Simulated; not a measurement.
**SiGeO+ (quartet): one geometry, many settings**

Aim: run SiGeO+ (quartet) at one geometry under a spread of methods and options, and see what each costs and gives.

Computed with an electronic-structure code, Gaussian basis. Level: the settings change from run to run.

26 further runs of the same task are left out: 4 for a known fault of the program, 11 that didn't finish, 11 set aside as unsound or not needed.

## 1. What is computed

The geometry is a PBE0/def2-TZVP stationary point (not a proven minimum) of the parent state, kept for this charge and spin. No spin-orbit coupling is included. The filled d shell of Ge may be among the frozen orbitals whatever the setting's name suggests; the logs give the count.

3 atoms, charge 1, spin multiplicity 4.

Atoms are counted from 1 here; the program's logs count them from 0.

Bond lengths: Ge1–Si2 2.335 Å, Si2–O3 1.514 Å. Angles: Ge1–Si2–O3 180.0°.

## 2. MP2 on UHF/6-31G

File in.yaml:

```yaml
crystal:
  periodic: [false, false, false]
  atoms:
    - {symbol: Ge, position_ang: [0.000000, 0.000000, 2.061200]}
    - {symbol: Si, position_ang: [0.000000, 0.000000, -0.273700]}
    - {symbol: O, position_ang: [0.000000, 0.000000, -1.787500]}
basis:
  gaussian: {orbitals: 6-31G}
total_charge: 1
magnetization: {spin_polarized: true, initial_magnetization: 3}
correlation: {method: mp2, electrons: outside_noble_gas}
```

Started as:

```console
dft run in.yaml --threads 1 --pin off --events-out ev --progress --plain --max-ram 2393MiB
```

What it wrote:

```text
Functional definition: HF
  name "HF"
  cite "Fock, Z. Phys. 61, 126 (1930) doi:10.1007/BF01340294"
  parent pbe
  exchange = exact_x
  correlation = 0
466 factors; integrals over basis functions are off by at most 2.5e-4 eV
mean field evaluation 1: about -66333.4658 eV, gradient 5.3e1 eV
mean field evaluation 2: about -66333.4828 eV, gradient 5.3e1 eV
mean field evaluation 4: about -66346.9348 eV, gradient 1.6e1 eV
mean field evaluation 8: about -66350.3018 eV, gradient 1.2e0 eV
mean field evaluation 16: about -66350.4072 eV, gradient 2.7e-5 eV
mean field evaluation 32: about -66350.2948 eV, gradient 1.6e0 eV
mean field evaluation 64: about -66348.2026 eV, gradient 1.4e0 eV
mean field evaluation 96: about -66350.4061 eV, gradient 2.2e-1 eV
mean field evaluation 128: about -66350.3862 eV, gradient 3.8e-1 eV
mean field evaluation 160: about -66350.4072 eV, gradient 1.8e-6 eV
mean field -66350.40724769 eV, -2438.3324924313 hartree, gradient 1.8e-6 eV, S^2 3.801599; 11 other end points of the search recorded, 0 dependent functions left out
20 core orbitals not correlated: weight in the atoms' cores, before any rotation towards them, 0.999 or more for the frozen orbitals, at most 0.000 for the correlated occupied ones
reference -66350.40724769 eV, -2438.3324924313 hartree; 8, 5 occupied and 23, 26 virtual orbitals, 466 factors
second order -6.11161147 eV of doubles, -0.00000000 eV of singles
Total energy: -66356.51885916 eV, -2438.5570900101 hartree
```

Run time: 6 s. Hardware: 1 thread of Arm Neoverse V1, shared host.

From the report: ⟨S²⟩ of the determinant 3.802 (pure quartet: 3.75).

## 3. MRCISD+Q(11,8)/STO-3G

File in.yaml:

```yaml
crystal:
  periodic: [false, false, false]
  atoms:
    - {symbol: Ge, position_ang: [0.000000, 0.000000, 2.061200]}
    - {symbol: Si, position_ang: [0.000000, 0.000000, -0.273700]}
    - {symbol: O, position_ang: [0.000000, 0.000000, -1.787500]}
basis:
  gaussian: {orbitals: STO-3G}
total_charge: 1
magnetization: {spin_polarized: false, initial_magnetization: 3}
correlation: {method: fic_mrcisd_q, electrons: all, active_space: {window: {electrons: 11, orbitals: 8}, states: [{multiplicity: 4, weights: [1, 1]}]}}
accuracy: high
scf: {lower_state_search: off}
```

Same command.

What it wrote:

```text
Functional definition: HF
  name "HF"
  cite "Fock, Z. Phys. 61, 126 (1930) doi:10.1007/BF01340294"
  parent pbe
  exchange = exact_x
  correlation = 0
these checks for a lower state are left out or cut short: stability, starts, cluster_reference, orbital_swaps, neighbouring_geometries, increment
469 factors; integrals over basis functions are off by at most 3.8e-8 eV
mean field evaluation 1: about -65588.5715 eV, gradient 4.1e1 eV
mean field evaluation 2: about -65588.6120 eV, gradient 4.1e1 eV
mean field evaluation 4: about -65600.0808 eV, gradient 1.7e1 eV
mean field evaluation 8: about -65602.8599 eV, gradient 2.9e0 eV
mean field evaluation 16: about -65602.8905 eV, gradient 1.7e-8 eV
mean field -65602.89048890 eV, -2410.8617582309 hartree, gradient 1.4e-8 eV, S^2 3.750000; 0 other end points of the search recorded, 0 dependent functions left out
reference -65602.89048890 eV, -2410.8617582309 hartree; 28, 25 occupied and 4, 7 virtual orbitals, 469 factors
state -65604.14594795 eV, -2410.9078955000 hartree
state -65603.05637702 eV, -2410.8678545066 hartree
contracted CI cycle   1: correlation 0.00000000 eV, 0.0000000000 hartree, residual 1.11e1 eV
contracted CI cycle   2: correlation -2.68960239 eV, -0.0988410648 hartree, residual 2.73e0 eV
contracted CI cycle   3: correlation -2.93425013 eV, -0.1078317035 hartree, residual 1.01e0 eV
contracted CI cycle   4: correlation -2.95661841 eV, -0.1086537226 hartree, residual 3.62e-1 eV
contracted CI cycle   5: correlation -2.95935734 eV, -0.1087543765 hartree, residual 1.46e-1 eV
contracted CI cycle   6: correlation -2.95976252 eV, -0.1087692664 hartree, residual 6.76e-2 eV
contracted CI cycle   7: correlation -2.95984306 eV, -0.1087722263 hartree, residual 3.03e-2 eV
contracted CI cycle   8: correlation -2.95986153 eV, -0.1087729050 hartree, residual 1.45e-2 eV
contracted CI cycle   9: correlation -2.95986586 eV, -0.1087730640 hartree, residual 6.29e-3 eV
contracted CI cycle  10: correlation -2.95986659 eV, -0.1087730911 hartree, residual 2.78e-3 eV
contracted CI cycle  11: correlation -2.95986673 eV, -0.1087730962 hartree, residual 1.09e-3 eV
contracted CI cycle  12: correlation -2.95986676 eV, -0.1087730970 hartree, residual 4.99e-4 eV
contracted CI cycle  13: correlation -2.95986676 eV, -0.1087730972 hartree, residual 2.03e-4 eV
contracted CI cycle  14: correlation -2.95986676 eV, -0.1087730972 hartree, residual 7.37e-5 eV
contracted CI cycle  15: correlation -2.95986676 eV, -0.1087730972 hartree, residual 2.72e-5 eV
contracted CI cycle  16: correlation -2.95986676 eV, -0.1087730972 hartree, residual 1.09e-5 eV
contracted CI cycle  17: correlation -2.95986676 eV, -0.1087730972 hartree, residual 4.05e-6 eV
state -65604.14594795 eV, -2410.9078955000 hartree; corrected -65607.48580592 eV, -2411.0306330166 hartree
contracted CI cycle   1: correlation 0.00000000 eV, 0.0000000000 hartree, residual 9.80e0 eV
contracted CI cycle   2: correlation -1.99252770 eV, -0.0732240422 hartree, residual 2.86e0 eV
contracted CI cycle   3: correlation -2.25404989 eV, -0.0828348055 hartree, residual 1.07e0 eV
contracted CI cycle   4: correlation -2.28742720 eV, -0.0840613990 hartree, residual 5.05e-1 eV
contracted CI cycle   5: correlation -2.29421576 eV, -0.0843108742 hartree, residual 2.79e-1 eV
contracted CI cycle   6: correlation -2.29584055 eV, -0.0843705842 hartree, residual 1.53e-1 eV
contracted CI cycle   7: correlation -2.29633965 eV, -0.0843889258 hartree, residual 7.48e-2 eV
contracted CI cycle   8: correlation -2.29643692 eV, -0.0843925004 hartree, residual 3.01e-2 eV
contracted CI cycle   9: correlation -2.29645519 eV, -0.0843931716 hartree, residual 1.29e-2 eV
contracted CI cycle  10: correlation -2.29645819 eV, -0.0843932820 hartree, residual 5.41e-3 eV
contracted CI cycle  11: correlation -2.29645874 eV, -0.0843933021 hartree, residual 2.70e-3 eV
contracted CI cycle  12: correlation -2.29645889 eV, -0.0843933075 hartree, residual 1.36e-3 eV
contracted CI cycle  13: correlation -2.29645893 eV, -0.0843933091 hartree, residual 7.44e-4 eV
contracted CI cycle  14: correlation -2.29645894 eV, -0.0843933095 hartree, residual 3.89e-4 eV
contracted CI cycle  15: correlation -2.29645895 eV, -0.0843933096 hartree, residual 1.78e-4 eV
contracted CI cycle  16: correlation -2.29645895 eV, -0.0843933097 hartree, residual 7.34e-5 eV
contracted CI cycle  17: correlation -2.29645895 eV, -0.0843933097 hartree, residual 3.30e-5 eV
contracted CI cycle  18: correlation -2.29645895 eV, -0.0843933097 hartree, residual 1.35e-5 eV
contracted CI cycle  19: correlation -2.29645895 eV, -0.0843933097 hartree, residual 6.06e-6 eV
state -65603.05637702 eV, -2410.8678545066 hartree; corrected -65605.64633678 eV, -2410.9630337724 hartree
Total energy: -65606.56607135 eV, -2410.9968333945 hartree
Checks for a lower state left out: stability, starts, cluster_reference, orbital_swaps, neighbouring_geometries, increment
```

Run time: 7 s. Hardware: 1 thread of Arm Neoverse V1, shared host.

From the report: 280 determinants; active occupations (of the averaged states) 2.00, 1.99, 1.98, 1.50, 1.43, 1.00, 0.83, 0.27.

## 4. CCSD(T) on UHF/cc-pVDZ

File in.yaml:

```yaml
crystal:
  periodic: [false, false, false]
  atoms:
    - {symbol: Ge, position_ang: [0.000000, 0.000000, 2.061200]}
    - {symbol: Si, position_ang: [0.000000, 0.000000, -0.273700]}
    - {symbol: O, position_ang: [0.000000, 0.000000, -1.787500]}
basis:
  gaussian: {orbitals: cc-pVDZ}
total_charge: 1
magnetization: {spin_polarized: true, initial_magnetization: 3}
correlation: {method: ccsd_t, electrons: valence}
```

Launched as before.

What it wrote:

```text
Functional definition: HF
  name "HF"
  cite "Fock, Z. Phys. 61, 126 (1930) doi:10.1007/BF01340294"
  parent pbe
  exchange = exact_x
  correlation = 0
643 factors; integrals over basis functions are off by at most 6.4e-4 eV
mean field evaluation 1: about -66345.4998 eV, gradient 5.3e1 eV
mean field evaluation 2: about -66345.5064 eV, gradient 5.3e1 eV
mean field evaluation 4: about -66359.0084 eV, gradient 1.2e1 eV
mean field evaluation 8: about -66361.3604 eV, gradient 8.2e-1 eV
mean field evaluation 16: about -66361.4328 eV, gradient 1.4e-6 eV
mean field evaluation 32: about -66361.6959 eV, gradient 3.5e-2 eV
mean field evaluation 64: about -66359.2786 eV, gradient 1.9e-2 eV
mean field evaluation 96: about -66359.2845 eV, gradient 2.6e-1 eV
mean field evaluation 128: about -66361.3943 eV, gradient 1.2e0 eV
mean field evaluation 160: about -66361.1860 eV, gradient 3.6e0 eV
mean field evaluation 192: about -66361.6959 eV, gradient 9.2e-4 eV
mean field evaluation 224: about -66359.5783 eV, gradient 2.0e-2 eV
mean field evaluation 256: about -66359.1459 eV, gradient 2.5e-1 eV
mean field evaluation 288: about -66359.5785 eV, gradient 2.4e-1 eV
mean field evaluation 320: about -66357.9463 eV, gradient 4.0e0 eV
mean field evaluation 352: about -66359.2576 eV, gradient 1.2e0 eV
mean field evaluation 384: about -66357.6757 eV, gradient 6.0e-1 eV
mean field evaluation 416: about -66361.6956 eV, gradient 4.2e-2 eV
mean field evaluation 448: about -66359.5752 eV, gradient 2.7e-1 eV
mean field evaluation 480: about -66359.1428 eV, gradient 2.5e-1 eV
mean field evaluation 512: about -66359.1453 eV, gradient 8.2e-4 eV
mean field evaluation 544: about -66357.9466 eV, gradient 1.7e1 eV
mean field evaluation 576: about -66357.2502 eV, gradient 1.2e1 eV
mean field evaluation 608: about -66355.2125 eV, gradient 5.0e0 eV
mean field evaluation 640: about -66357.9975 eV, gradient 3.4e0 eV
mean field evaluation 672: about -66357.9990 eV, gradient 4.8e-2 eV
mean field evaluation 704: about -66357.9994 eV, gradient 9.0e-3 eV
mean field evaluation 736: about -66358.4312 eV, gradient 1.6e0 eV
mean field evaluation 768: about -66358.8076 eV, gradient 4.7e-3 eV
mean field evaluation 800: about -66361.6905 eV, gradient 2.6e-1 eV
mean field evaluation 832: about -66359.0994 eV, gradient 1.9e-2 eV
mean field evaluation 864: about -66361.4274 eV, gradient 2.7e-1 eV
mean field evaluation 896: about -66357.9985 eV, gradient 3.6e-1 eV
mean field evaluation 928: about -66357.8811 eV, gradient 2.5e-3 eV
mean field evaluation 960: about -66356.8777 eV, gradient 2.9e-1 eV
mean field evaluation 992: about -66357.5863 eV, gradient 8.7e-1 eV
mean field evaluation 1024: about -66357.1964 eV, gradient 1.0e-2 eV
mean field -66361.69593648 eV, -2438.7473440925 hartree, gradient 2.6e-6 eV, S^2 3.808272; 19 other end points of the search recorded, 0 dependent functions left out
determinant -66361.69593648 eV, -2438.7473440925 hartree, with singles and doubles -66369.92907678 eV, -2439.0499064181 hartree
determinant -66361.43275820 eV, -2438.7376724693 hartree, with singles and doubles -66370.69274487 eV, -2439.0779707027 hartree
determinant -66359.57834946 eV, -2438.6695242050 hartree, with singles and doubles -66367.49196778 eV, -2438.9603443140 hartree
determinant -66359.27854586 eV, -2438.6585066258 hartree, with singles and doubles -66367.61094245 eV, -2438.9647165527 hartree
determinant -66359.14533141 eV, -2438.6536110852 hartree, with singles and doubles -66367.01724525 eV, -2438.9428985829 hartree
determinant -66359.09939757 eV, -2438.6519230476 hartree, with singles and doubles -66367.46835458 eV, -2438.9594765452 hartree
determinant -66358.80760332 eV, -2438.6411998068 hartree, with singles and doubles -66367.60854238 eV, -2438.9646283515 hartree
determinant -66358.32444857 eV, -2438.6234441973 hartree, with singles and doubles -66366.65899180 eV, -2438.9297330116 hartree
determinant -66358.30409612 eV, -2438.6226962584 hartree, with singles and doubles -66367.80159161 eV, -2438.9717227801 hartree
determinant -66361.69593648 eV, -2438.7473440925 hartree, with singles and doubles -66369.93159266 eV, -2439.0499988750 hartree
determinant -66361.43275820 eV, -2438.7376724693 hartree, with singles and doubles -66370.70769815 eV, -2439.0785202255 hartree
15 core orbitals not correlated: weight in the atoms' cores, before any rotation towards them, 1.000 or more for the frozen orbitals, at most 0.000 for the correlated occupied ones
reference -66361.43275820 eV, -2438.7376724693 hartree; 13, 10 occupied and 31, 34 virtual orbitals, 643 factors
second order -8.97604579 eV of doubles, -0.00000000 eV of singles
cycle   1  -9.27494533 eV  change   -5.4e-6 eV  update   3.1e-6
perturbative correction -0.51762800 eV, -0.0190224782 hartree
Total energy: -66371.22533153 eV, -2439.0975429016 hartree
```

It took 46 s on 1 thread of Arm Neoverse V1, shared host.

From the report: ⟨S²⟩ of the determinant 3.779 (pure quartet: 3.75); correlation -9.7926 eV; T1 0.035; largest double amplitude 0.07.

## 5. CASSCF(5,6)/cc-pVDZ

in.yaml, as its differences from that of step 4:

```diff
@@ -9,3 +9,4 @@
 total_charge: 1
-magnetization: {spin_polarized: true, initial_magnetization: 3}
-correlation: {method: ccsd_t, electrons: valence}
+magnetization: {spin_polarized: false, initial_magnetization: 3}
+correlation: {active_space: {window: {electrons: 5, orbitals: 6}}}
+output: {forces: true}
```

The command is unchanged.

What it wrote:

```text
Functional definition: HF
  name "HF"
  cite "Fock, Z. Phys. 61, 126 (1930) doi:10.1007/BF01340294"
  parent pbe
  exchange = exact_x
  correlation = 0
643 factors; integrals over basis functions are off by at most 6.4e-4 eV
mean field evaluation 1: about -66345.0949 eV, gradient 7.2e1 eV
mean field evaluation 2: about -66345.1012 eV, gradient 7.2e1 eV
mean field evaluation 4: about -66355.9084 eV, gradient 3.6e1 eV
mean field evaluation 8: about -66361.3038 eV, gradient 8.4e-1 eV
mean field evaluation 16: about -66361.3351 eV, gradient 2.7e-6 eV
mean field evaluation 32: about -66361.4735 eV, gradient 1.2e-1 eV
mean field evaluation 64: about -66361.3351 eV, gradient 1.2e-3 eV
mean field evaluation 96: about -66361.4738 eV, gradient 7.5e-2 eV
mean field evaluation 128: about -66357.7990 eV, gradient 4.9e0 eV
mean field evaluation 160: about -66361.3350 eV, gradient 1.3e-1 eV
mean field -66361.47391298 eV, -2438.7391848794 hartree, gradient 2.2e-6 eV, S^2 3.750000; 11 other end points of the search recorded, 0 dependent functions left out
reference -66361.47391298 eV, -2438.7391848794 hartree; 28, 25 occupied and 31, 34 virtual orbitals, 643 factors
state -66362.20376900 eV, -2438.7660065934 hartree
2 active orbitals were swapped for others, from the solution at -66362.14889211 eV, -2438.7639899051 hartree to that at -66362.20376900 eV, -2438.7660065934 hartree; typed "places" are swapped only where nearly empty or full, and so, without "given_window_search", are "orbital_numbers", "shells" and a window whose orbitals a file names under [Active]
the calculation of the forces begins
WARN: the results are in doubt because the forces break the atoms' symmetry
Total energy: -66362.20376900 eV, -2438.7660065934 hartree
Atom 0 at     0.000000     0.000000     2.061200 Å, force     0.000000    -0.006089    -0.066879 eV/Å
Atom 1 at     0.000000     0.000000    -0.273700 Å, force    -0.000000     0.015481     8.207435 eV/Å
Atom 2 at     0.000000     0.000000    -1.787500 Å, force     0.000000    -0.009392    -8.140556 eV/Å
Dipole moment:     0.000000    -0.001829    -0.175883 e Å
In doubt: the forces break the atoms' symmetry
```

It took 49 s on 1 thread of Arm Neoverse V1, shared host.

From the report: 90 determinants; active occupations 1.98, 1.00, 1.00, 1.00, 0.02, 0.01. The program marks this result as in doubt; its last lines say why.

## 6. All runs side by side

 † marks a result that the program doubts.

| level | correlated | functions | energy (eV) | time |
| --- | --- | --- | --- | --- |
| MP2 on UHF/6-31G | outside noble gas | 51 | -66356.5189 | 6 s |
| MRCISD+Q(11,8)/STO-3G (mean of several states) | all | 32 | -65606.5661 | 7 s |
| CCSD(T) on UHF/cc-pVDZ | valence | 59 | -66371.2253 | 46 s |
| CASSCF(5,6)/cc-pVDZ † |  | 59 | -66362.2038 | 49 s |

## 7. Summary of results

| quantity | value |
| --- | --- |
| runs | 4 |
| quickest | MP2 on UHF/6-31G, 6 s |
| slowest | CASSCF(5,6)/cc-pVDZ †, 49 s |

**Reading.** Total energies in different bases, with other cores or another treatment of relativity can't be set against each other. CASSCF(5,6)/cc-pVDZ † took 8 times as long as MP2 on UHF/6-31G; the jobs differ in more than the method.
